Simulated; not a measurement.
# W3N4: rattled cells, part 2 of 2

This session takes W3N4 and sets out to see what random moves of the atoms cost.

DFT PBE, scalar-relativistic, plane waves, PAW. The steps go on from the part before.

## (6) Changing settings: ecutwfc 550 eV

File input.yaml:

```yaml
crystal:
  lattice:
    - [4.1551322233, 0.0029890629, -0.026043821]
    - [0.0029890629, 4.2116396425, 0.0069396682]
    - [-0.026043821, 0.0069396682, 4.2087242081]
  atoms:
    - { symbol: W, position: [0.5056472328, 0.5057714103, -0.0105678255] }
    - { symbol: W, position: [0.0140796875, 0.4919022442, 0.4942435621] }
    - { symbol: W, position: [0.4945146739, 0.0060712587, 0.5017028036] }
    - { symbol: "N", position: [0.501965602, 0.4944744253, 0.507826975] }
    - { symbol: "N", position: [0.4914036328, -0.0037549453, 0.0048184292] }
    - { symbol: "N", position: [0.0004945314, 0.498153057, -0.0049093852] }
    - { symbol: "N", position: [-0.0081053603, 0.0073825499, 0.5068854408] }
basis:
  ecutwfc: "550 eV"
kpoints:
  mp_grid: { grid: [10, 10, 10] }
hamiltonian:
  xc: pbe
scf:
  occupations: { method: gaussian, width: 0.15 }
output:
  forces: true
  eigenvalues: true
  stress: true
```

Launch:

```bash
dft run input.yaml --threads 2 --pin off --max-ram 5120MiB --backend cpu --events-out ev --progress --plain --runs-dir out
```

Output:

```text
Warning: RAYON_NUM_THREADS=2 ignored (pool sized by the plan → 2); use --threads N
Engine: dft, x86_64-unknown-linux-gnu
Pseudopotentials: kind: paw
Pseudopotential: W, paw, valence charge 14, recommended cutoff 420 eV (normal), W.paw
Pseudopotential: N, paw, valence charge 5, recommended cutoff 420 eV (normal), N.paw
Functional definition: PBE
  parameter kappa = 0.804
  parameter beta = 0.06672455060314922
  exchange = pbe_x(kappa = kappa, mu = beta*pi^2/3)
  correlation = pbe_c(beta = beta)
Crystal: 7 atoms, lattice volume = 73.649 Å³
Basis set: ecut = 550 eV, 2115 PW (Γ), exchange–correlation on 64×72×72 points (8 copies of the dense FFT grid, shifted against one another)
Bands: 38, of which v1, the nominal top of the filled ones, is band 31 counted from 1 (30 counted from 0)
Symmetry: 1 space group operations
Space group: P1 (ITA 1), of the structure as read, at distance tolerance 4.2e-5 Å
k-points: 504 of 1000 (time reversal used)
Non-local potential: W, projectors of the file, l = 0: 3, l = 1: 2, l = 2: 2, l = 3: 1
Non-local potential: N, projectors of the file, l = 0: 2, l = 1: 2, l = 2: 1
PAW form: soft (Blöchl's): semilocal exchange-correlation on the pseudo side does not see the compensation charge
PAW one-centre angular grid: W, 590 points (default); XC on 64 Gauss nodes
PAW one-centre angular grid: N, 110 points (default); XC on 64 Gauss nodes
Initial density: superposition of atomic densities (neutral atoms: chi_scale 0, normalization atom), corrected by the library's trained network
Initial wavefunctions: pseudopotential atomic-orbital guess
Functional: x = pbe(κ = 0.804, μ = 0.2195149727645171), c = pbe(β = 0.06672455060314922)
SCF iter   1: F=—  HF=-32690.777606 eV  |F-HF|=—  |Δ(HF+E_count)|=         —  Δρ=6.84e-3  dr2=2.52e-2  ethr=1.77e-3  ⟨swp⟩=6.4  Hψ=79625  notcnv=0
preconditioner: auto → LDOS  [metal: Δε(μ)=0.005 eV  Ē_g=9.303 eV  σ=0.150 eV  W_gap=0.02  n_scr=26 (ndim 8)  ℏωp=26.7 eV  f_vac=0.017  D(μ)=2.79/eV (n_scr^D=26)  β→1.0]
SCF iter   2: F=—  HF=-32690.774408 eV  |F-HF|=—  |Δ(HF+E_count)|=   3.20e-3  Δρ=2.27e-3  dr2=2.56e-3  ethr=4.07e-5  ⟨swp⟩=3.0  Hψ=43501  notcnv=0
SCF iter   3: F=—  HF=-32690.773553 eV  |F-HF|=—  |Δ(HF+E_count)|=   8.55e-4  Δρ=5.33e-4  dr2=2.64e-4  ethr=4.14e-6  ⟨swp⟩=2.0  Hψ=34338  notcnv=0
SCF iter   4: F=—  HF=-32690.773486 eV  |F-HF|=—  |Δ(HF+E_count)|=   6.69e-5  Δρ=1.57e-4  dr2=2.64e-5  ethr=4.26e-7  ⟨swp⟩=2.0  Hψ=32819  notcnv=0
SCF iter   5: F=—  HF=-32690.773420 eV  |F-HF|=—  |Δ(HF+E_count)|=   6.61e-5  Δρ=3.49e-5  dr2=6.75e-7  ethr=4.26e-8  ⟨swp⟩=2.3  Hψ=31875  notcnv=0
SCF iter   6: F=-32690.773420 eV  HF=-32690.773420 eV  |F-HF|=5.62e-9  |Δ(HF+E_count)|=   8.08e-8  Δρ=9.33e-6  dr2=5.22e-8  ethr=1.61e-10  ⟨swp⟩=11.3  Hψ=95562  notcnv=0
SCF 1 converged in 6 iterations: F = -32690.773420 eV  dr2 = 5.22e-8
SCF converged after 6 iterations
Free energy (F): -32690.773420 eV
Harris-Foulkes:  -32690.773420 eV  (|F-HF|=5.62e-9)
Internal energy: -32690.741554 eV  (E = F + TS)
E sigma→0 (E₀):  -32690.757487 eV
Entropy (-TS):   -0.031866 eV (-4.552 meV/atom)
Fermi energy:    19.157169 eV
--- Per-component energies (eV) ---
  E_band       = -275.081683
  E_kinetic    = 1883.252173
  E_local      = -2946.302822  (includes V_loc(G=0)·N_el)
  E_nonlocal   = 182.298213
  E_hartree    = 1040.486594
  E_xc         = -1042.730363
  E_vxc        = -1024.162979  (∫ρ·V_xc dr)
  E_paw        = -26196.302611  (= ΣΔE_a)
  E_vpaw       = -451.136625  (= ΣTr[D̂ρ^β])
  E_aug_tail   = -0.000006  (compensation charges beyond the density's cutoff)
  E_ewald      = -5611.442732
  E_smearing   = -0.031866  (= −TS)
  E_closure    = 0.000000  (closes the sum)
  Σ components = -32690.773420   (vs F -32690.773420, Δ=0.00e0)
--- Forces (eV/Å), atoms counted from 1 ---
  atom   1  W     -0.46041505    -0.14948723     0.50295125
  atom   2  W     -0.00587840     0.28097386    -0.04940639
  atom   3  W     -0.45498974    -0.28475386     0.21928371
  atom   4  N      1.03283183     0.65534461    -0.85167400
  atom   5  N      0.27768364     0.16037895     0.18729000
  atom   6  N     -0.15878062     0.08142974     0.27437542
  atom   7  N     -0.23046999    -0.74386543    -0.28283265
  max |Σ_I F_I| component: 2.06e-5 eV/Å
--- Stress (GPa, compression-positive) ---
       14.556352       0.368121       1.106911
        0.368121       3.247263      -0.102307
        1.106910      -0.102307       4.725904
  P = ⅓ Tr σ = 7.5098 GPa (75.098 kbar)
--- Band table (eV; the first three rows and the last of 504) ---
  k-point 0: bands = ["-56.4818", "-56.4166", "-56.3890", "-21.1720", "-21.1362", "-21.1172", "-20.6482", "-20.6335", "-20.6168", "-20.5228", "-20.5074", "-20.4969", "-0.3282", "1.9599", "2.9603", "3.0860", "12.5906", "12.6494", "12.6902", "13.6673", "13.6935", "13.7693", "14.9251", "15.0635", "15.1052", "15.7671", "15.8208", "15.8950", "17.0090", "17.0612", "17.1773", "18.4157", "18.4711", "18.5876", "18.9854", "19.1163", "20.7157", "21.8555"]
  k-point 1: bands = ["-56.4802", "-56.4181", "-56.3890", "-21.1631", "-21.1276", "-21.1100", "-20.6518", "-20.6367", "-20.6191", "-20.5360", "-20.5123", "-20.5020", "-0.2539", "2.0197", "2.9793", "3.1444", "12.3353", "12.5806", "12.6360", "13.5184", "13.5625", "13.7460", "14.5257", "15.2160", "15.2618", "15.3632", "15.8883", "15.9732", "16.6761", "16.8163", "16.9269", "18.3557", "18.8084", "18.9031", "19.1002", "19.7604", "20.9978", "21.7899"]
  k-point 2: bands = ["-56.4756", "-56.4224", "-56.3892", "-21.1391", "-21.1025", "-21.0892", "-20.6633", "-20.6468", "-20.6254", "-20.5765", "-20.5227", "-20.5127", "-0.0502", "2.1811", "3.0020", "3.3352", "11.6592", "12.4367", "12.4980", "13.1718", "13.3095", "13.5888", "13.8081", "14.2651", "15.4444", "15.4962", "16.2027", "16.3659", "16.4134", "16.4343", "16.5678", "18.1646", "19.1299", "19.5541", "19.5736", "20.8536", "21.3569", "21.5739"]
  k-point 503: bands = ["-56.4519", "-56.4295", "-56.4054", "-21.5485", "-21.0002", "-20.9724", "-20.9487", "-20.6668", "-20.6242", "-20.4192", "-20.4090", "-20.3816", "2.4875", "4.5433", "4.5598", "4.6259", "8.3847", "8.4360", "8.4451", "10.6951", "11.3846", "11.4578", "11.4982", "11.5864", "11.6202", "11.7082", "16.2929", "16.5591", "20.2033", "20.2982", "20.4195", "20.8076", "20.8600", "21.0252", "21.6857", "21.8994", "22.0939", "24.4812"]
```

Wall time 2.3 min (2 threads of Intel Xeon at 2.50GHz (Skylake/Cascade Lake), shared host); peak memory 1.5 GiB.

| run | ending | energy change | pressure (GPa) | gap (eV) | force (eV/Å) | cycles | time |
| --- | --- | --- | --- | --- | --- | --- | --- |
| step 5 | converged | 0 | 7.5 | 0.00 | 1.49 | 6 | 100 s |
| variant | converged | -3.3 meV/atom | 7.5 | 0.00 | 1.49 | 6 | 2.3 min |

Changing the cutoff moves the energy by -3.3 meV/atom. More plane waves (550 against 420 eV) lower the energy, so the reference carries at least that much basis error. Cost: 2.3 min against 100 s.

## (7) rms move = 0.307 Å

File input.yaml:

```yaml
crystal:
  lattice:
    - [4.2161367374, 0.0, 0.0]
    - [0.0, 4.2161367374, 0.0]
    - [0.0, 0.0, 4.2161367374]
  atoms:
    - { symbol: W, position: [0.5716862209, 0.4936136553, 0.0202611429] }
    - { symbol: W, position: [0.0613510721, 0.5509595727, 0.5183398291] }
    - { symbol: W, position: [0.4986938553, 0.0079421527, 0.5129143054] }
    - { symbol: "N", position: [0.5174041673, 0.5169646209, 0.5108400571] }
    - { symbol: "N", position: [0.4597500393, 0.0364515999, -0.0428653676] }
    - { symbol: "N", position: [-0.1026060772, 0.4701895546, -0.0392468865] }
    - { symbol: "N", position: [-0.0062792777, -0.0761211562, 0.5197569197] }
basis:
  ecutwfc: 420
kpoints:
  mp_grid: { grid: [10, 10, 10] }
hamiltonian:
  xc: pbe
scf:
  occupations: { method: gaussian, width: 0.15 }
output:
  forces: true
  stress: true
  eigenvalues: true
```

Launch:

```bash
dft run input.yaml --threads 2 --pin off --max-ram 5120MiB --backend cpu --events-out ev --progress --plain --runs-dir out
```

Output:

```text
Warning: RAYON_NUM_THREADS=2 ignored (pool sized by the plan → 2); use --threads N
[... 9 set-up lines as earlier in the session ...]
Crystal: 7 atoms, lattice volume = 74.945 Å³
Basis set: ecut = 420 eV, 1419 PW (Γ), exchange–correlation on 60×60×60 points (8 copies of the dense FFT grid, shifted against one another)
Bands: 38, of which v1, the nominal top of the filled ones, is band 31 counted from 1 (30 counted from 0)
[... 2 set-up lines as earlier in the session ...]
k-points: 504 of 1000 (time reversal used)
[... 8 set-up lines as earlier in the session ...]
SCF iter   1: F=—  HF=-32680.540842 eV  |F-HF|=—  |Δ(HF+E_count)|=         —  Δρ=1.98e-2  dr2=2.90e-1  ethr=1.77e-3  ⟨swp⟩=6.8  Hψ=80415  notcnv=0
preconditioner: auto → LDOS  [metal: Δε(μ)=0.001 eV  Ē_g=10.038 eV  σ=0.150 eV  W_gap=0.00  n_scr=26 (ndim 8)  ℏωp=26.4 eV  f_vac=0.022  D(μ)=3.18/eV (n_scr^D=26)  β→1.0]
SCF iter   2: F=—  HF=-32680.512181 eV  |F-HF|=—  |Δ(HF+E_count)|=   2.87e-2  Δρ=6.79e-3  dr2=4.03e-2  ethr=4.68e-4  ⟨swp⟩=2.0  Hψ=33640  notcnv=0  defer=709
SCF iter   3: F=—  HF=-32680.504887 eV  |F-HF|=—  |Δ(HF+E_count)|=   7.29e-3  Δρ=2.54e-3  dr2=9.43e-3  ethr=6.50e-5  ⟨swp⟩=2.0  Hψ=32670  notcnv=0  defer=709
SCF iter   4: F=—  HF=-32680.502517 eV  |F-HF|=—  |Δ(HF+E_count)|=   2.37e-3  Δρ=9.45e-4  dr2=8.81e-4  ethr=1.52e-5  ⟨swp⟩=2.0  Hψ=30413  notcnv=0  defer=709
SCF iter   5: F=—  HF=-32680.502348 eV  |F-HF|=—  |Δ(HF+E_count)|=   1.69e-4  Δρ=2.50e-4  dr2=7.42e-5  ethr=1.42e-6  ⟨swp⟩=2.0  Hψ=26160  notcnv=0  defer=709
SCF iter   6: F=—  HF=-32680.502240 eV  |F-HF|=—  |Δ(HF+E_count)|=   1.08e-4  Δρ=6.49e-5  dr2=4.61e-6  ethr=1.20e-7  ⟨swp⟩=2.0  Hψ=27565  notcnv=0  defer=678
SCF iter   7: F=—  HF=-32680.502240 eV  |F-HF|=—  |Δ(HF+E_count)|=   5.52e-7  Δρ=1.65e-5  dr2=1.87e-7  ethr=7.44e-9  ⟨swp⟩=2.0  Hψ=28002  notcnv=0  defer=678
SCF iter   8: F=-32680.502240 eV  HF=-32680.502240 eV  |F-HF|=1.21e-9  |Δ(HF+E_count)|=   5.22e-8  Δρ=4.76e-6  dr2=1.40e-8  ethr=1.61e-10  ⟨swp⟩=11.4  Hψ=89898  notcnv=0
SCF 1 converged in 8 iterations: F = -32680.502240 eV  dr2 = 1.40e-8
SCF converged after 8 iterations
Free energy (F): -32680.502240 eV
Harris-Foulkes:  -32680.502240 eV  (|F-HF|=1.21e-9)
Internal energy: -32680.465424 eV  (E = F + TS)
E sigma→0 (E₀):  -32680.483832 eV
Entropy (-TS):   -0.036816 eV (-5.259 meV/atom)
Fermi energy:    18.970885 eV
--- Per-component energies (eV) ---
  E_band       = -300.245349
  E_kinetic    = 1923.525365
  E_local      = -3375.537622  (includes V_loc(G=0)·N_el)
  E_nonlocal   = 200.080142
  E_hartree    = 1222.835697
  E_xc         = -1049.320870
  E_vxc        = -1032.459501  (∫ρ·V_xc dr)
  E_paw        = -26205.432731  (= ΣΔE_a)
  E_vpaw       = -461.525136  (= ΣTr[D̂ρ^β])
  E_aug_tail   = 0.000231  (compensation charges beyond the density's cutoff)
  E_ewald      = -5396.615636
  E_smearing   = -0.036816  (= −TS)
  E_closure    = 0.000000  (closes the sum)
  Σ components = -32680.502240   (vs F -32680.502240, Δ=0.00e0)
--- Forces (eV/Å), atoms counted from 1 ---
  atom   1  W    -38.21080475     3.26099967     6.48223067
  atom   2  W     -0.74163095   -12.96439895    -1.00624810
  atom   3  W     -0.64387060    -0.22083086    -3.08114042
  atom   4  N      1.60517962    -0.53369000     0.11704359
  atom   5  N      0.42917397    -1.98991391     2.67822171
  atom   6  N     39.81658203    -2.15307789    -4.70769881
  atom   7  N     -2.25461425    14.60082670    -0.48247938
  max |Σ_I F_I| component: 8.52e-5 eV/Å
--- Stress (GPa, compression-positive) ---
      151.723431     -13.573046     -23.067785
      -13.573046      58.265173       4.026885
      -23.067786       4.026885      32.772196
  P = ⅓ Tr σ = 80.9203 GPa (809.203 kbar)
--- Band table (eV; the first three rows and the last of 504) ---
  k-point 0: bands = ["-56.4025", "-56.2298", "-56.1632", "-22.9648", "-21.5683", "-20.9392", "-20.9039", "-20.6921", "-20.5309", "-20.3650", "-20.3309", "-20.2790", "-0.2578", "1.9413", "2.7995", "3.1222", "9.7861", "10.7322", "11.9483", "12.1293", "12.2887", "12.6744", "13.0095", "13.7054", "13.8545", "13.9423", "14.6040", "15.3284", "16.7178", "17.3758", "18.0570", "19.2525", "19.5183", "20.0624", "20.7595", "21.0652", "21.5447", "21.8503"]
  k-point 1: bands = ["-56.4019", "-56.2303", "-56.1632", "-22.9633", "-21.5677", "-20.9297", "-20.9036", "-20.6860", "-20.5340", "-20.3731", "-20.3416", "-20.2824", "-0.1859", "1.9760", "2.8071", "3.1754", "9.7577", "10.7528", "11.8789", "12.0298", "12.2509", "12.6189", "12.9364", "13.6067", "13.8216", "13.9212", "14.5190", "15.2332", "16.6203", "17.3768", "18.0988", "19.0776", "19.5012", "20.1565", "20.7241", "21.2409", "21.4836", "21.7802"]
  k-point 2: bands = ["-56.4005", "-56.2317", "-56.1632", "-22.9593", "-21.5661", "-20.9178", "-20.8866", "-20.6683", "-20.5440", "-20.4029", "-20.3658", "-20.2892", "0.0114", "2.0642", "2.8276", "3.3235", "9.6820", "10.8088", "11.5232", "11.7935", "12.1838", "12.5643", "12.7899", "13.2429", "13.6722", "13.9557", "14.3791", "14.8630", "16.8119", "17.3251", "18.0126", "18.9102", "19.4084", "20.2377", "20.6810", "21.3241", "21.5833", "21.7369"]
  k-point 503: bands = ["-56.3964", "-56.2135", "-56.1850", "-22.9830", "-21.6015", "-21.3200", "-20.8436", "-20.5201", "-20.4333", "-20.3779", "-20.3083", "-20.2886", "2.4191", "3.4991", "3.5863", "4.1209", "8.1653", "8.3667", "8.7699", "9.5544", "10.8200", "11.0544", "11.6117", "11.6601", "12.1897", "12.3994", "13.4161", "15.7543", "18.8553", "18.9855", "19.6581", "19.9315", "20.7069", "20.9941", "21.6619", "21.8246", "22.1701", "22.8478"]
```

It took 1.9 min on 2 threads of Intel Xeon at 2.50GHz (Skylake/Cascade Lake), shared host; peak memory 1.1 GiB.

## (8) Results of the scan

All points in order; energies are free energies above the reference cell:

```csv
rms move (Å),ΔE (meV/atom),largest force (eV/Å),shortest distance (Å),pressure (GPa)
0.000,0.0,0.00,2.11,-0.2
0.049,13.4,1.49,2.03,7.5
0.197,1258.9,23.59,1.54,115.6
0.307,1477.4,40.15,1.40,80.9
```

## (9) Outcome

The summary covers parts 1 to 2.

```
                                        quantity                                      value
                                  costliest cell  1477.4 meV/atom at an rms move of 0.307 Å
step 6, run with ecutwfc 550 eV (against step 5)                              -3.3 meV/atom
```

**Reading.** The cost runs from 13.4 to 1477.4 meV/atom. Energy over the square of the rms move lies between 5.6 and 32.4 eV/Å² per atom; a harmonic solid under isotropic random moves would keep it roughly constant, while strain and close contacts change it. The runs treat W without spin-orbit coupling. Where forces pass 15 eV/Å atoms stand far too close, the PAW spheres overlap strongly and those numbers are rough.
